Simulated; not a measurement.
# CaBr (P-6m2): convergence test of the plane-wave cutoff, by script

How high a cutoff does CaBr (P-6m2) need? A script is to give a convergence test of the plane-wave cutoff; the system is CaBr (P-6m2).

Computed with an electronic-structure code through its Python package. Level of theory: DFT r2SCAN, plane waves, PAW.

**1. Starting point**

The structure is hexagonal, space group P-6m2 (No. 187). The conventional cell has a = 3.917 Å, b = 3.917 Å, c = 4.341 Å, α = 90.00°, β = 90.00°, γ = 120.00°. Ca (site symmetry -6m2) is surrounded by 6 Br at 3.13 Å. Around Br (site symmetry -6m2) lie 6 Ca at 3.13 Å.

No structure file is read: the coordinates are typed or built in the script.

**2. The script**

run_ecut.py reads:

```python
import warnings

import dft as az
import matplotlib.pyplot as plt

warnings.simplefilter("ignore", az.DeckWarning)

xtal = (
    az.Lattice.from_parameters(3.917022, 3.917022, 4.341034, alpha=90, beta=90, gamma=120)
    .space_group(187)
    .atom("Ca", [0.0, 0.0, 0.0])
    .atom("Br", [1 / 3, 2 / 3, 0.5])
)

model = (
    xtal.calculation()
    .occupations("Fermi-Dirac", width=0.1)
    .kpoints(8, 8, 6)
    .functional(az.Functional.R2SCAN)
    .forces()
    .stress()
)

rows = []
for value in [300, 375, 450, 525, 600, 675]:
    summary = model.basis(value).run(threads=1).report
    rows.append((value, summary["free_energy_ev"] / len(summary["lattice"]["sites"]), summary["n_iterations"], sum(summary["stress_gpa"][i][i] for i in range(3)) / 3, max(abs(f) for row in summary["forces_ev_ang"] for f in row), summary["n_pw"]))

print(" cutoff (eV)   F/atom (eV)    iterations       P (GPa)  max component (eV/A)   plane waves")
for row in rows:
    print(f"{str(row[0]):>12s}  {row[1]:12.5f}  {row[2]:12d}  {row[3]:12.3f}  {row[4]:20.4f}  {row[5]:12d}")

for row in rows[:-1]:
    shift = 1000 * (row[1] - rows[-1][1])
    print(f"{row[0]}: {shift:+.2f} meV/atom" + ("  (within 2 meV)" if abs(shift) < 2 else ""))
plt.figure(figsize=(4.5, 3))
plt.plot([str(row[0]) for row in rows], [1000 * (row[1] - rows[-1][1]) for row in rows], "o-")
plt.xlabel("cutoff (eV)")
plt.ylabel("F - F(last) (meV/atom)")
plt.tight_layout()
plt.savefig("ecut.png", dpi=100)
```

**3. What the engine is handed**

The engine receives this input (first run):

```yaml
crystal:
  lattice:
    a: 3.917022
    b: 3.917022
    c: 4.341034
    alpha: 90.0
    beta: 90.0
    gamma: 120.0
  space_group: 187
  atoms:
    - { symbol: Ca, position: [0.0, 0.0, 0.0] }
    - { symbol: Br, position: [0.3333333333333333, 0.6666666666666666, 0.5] }
basis:
  ecutwfc: 300.0
kpoints:
  mp_grid:
    grid: [8, 8, 6]
hamiltonian:
  xc: r2scan
scf:
  occupations:
    method: fermi_dirac
    width: 0.1
output:
  forces: true
  stress: true
```

**4. Launch**

Command:

```console
python run_ecut.py
```

Standard output:

```text
 cutoff (eV)   F/atom (eV)    iterations       P (GPa)  max component (eV/A)   plane waves
         300   -2308.65656             6        -0.471                0.0000           697
         375   -2308.67594             6        -0.489                0.0000           949
         450   -2308.67719             6        -0.490                0.0000          1263
         525   -2308.67815             6        -0.489                0.0000          1571
         600   -2308.67875             6        -0.490                0.0000          1907
         675   -2308.67922             6        -0.491                0.0000          2305
300: +22.66 meV/atom
375: +3.28 meV/atom
450: +2.02 meV/atom
525: +1.06 meV/atom  (within 2 meV)
600: +0.46 meV/atom  (within 2 meV)
```

It took 37 s on 1 thread of Arm Neoverse V2, shared host; peak memory 0.7 GiB.

**5. What changed from run to run**

The engine's inputs for some of the other runs:

Run 2, against run 1:

```diff
@@ -14 +14 @@
-  ecutwfc: 300.0
+  ecutwfc: 375.0
```

Run 5, against run 1:

```diff
@@ -14 +14 @@
-  ecutwfc: 300.0
+  ecutwfc: 600.0
```

Run 6, against run 1:

```diff
@@ -14 +14 @@
-  ecutwfc: 300.0
+  ecutwfc: 675.0
```

Lines on the test bed's own set-up are left out of the output.

**6. The runs side by side**

The 6 runs, in the order started:

| run | cutoff (eV) | energy from run 6 (meV/atom) | pressure (GPa) | SCF cycles | CPU time (s) |
| --- | --- | --- | --- | --- | --- |
| 1 | 300 | 22.66 | -0.47 | 6 | 2.7 |
| 2 | 375 | 3.28 | -0.49 | 6 | 4.2 |
| 3 | 450 | 2.02 | -0.49 | 6 | 4.7 |
| 4 | 525 | 1.06 | -0.49 | 6 | 6.7 |
| 5 | 600 | 0.46 | -0.49 | 6 | 7.5 |
| 6 | 675 | 0.00 | -0.49 | 6 | 9.2 |

Energies are free energies F = E - TS of the smeared occupations. 

**7. Results**

| quantity | value |
| --- | --- |
| runs compared | 6 |
| last run but one, from the last | +0.46 meV/atom |
| within 5 meV/atom of the last run from | 375 |

Runs 1, 2, 3: each has a cutoff under the recommended one, so what rests on them isn't a property of the system. From 525 eV on it stays within 2 meV an atom of the value at 675 eV; the first row (300 eV) is off by 22.7 meV and the last but one by 0.46 meV. The energy falls steadily, as expected when plane waves are added. The pressure moves from -0.47 to -0.49 GPa (the program's stress holds a Pulay correction, so it settles early). The last run costs about 3.4 times the first. Reading the output:
- The cell holds an odd number of electrons and is run without spin, so a magnetic state may lie lower.
- The mesh is modest for a metal, so energies can be off by several to tens of meV an atom and pressures by half a GPa or more; differences at equal mesh fare better.
- Forces vanish by symmetry here and test nothing.
- Pressure is positive in compression.
- The structure comes from a database of computed cells and needn't be a stable or known phase.
- Shifts are counted from the last row, which is itself no proven limit.
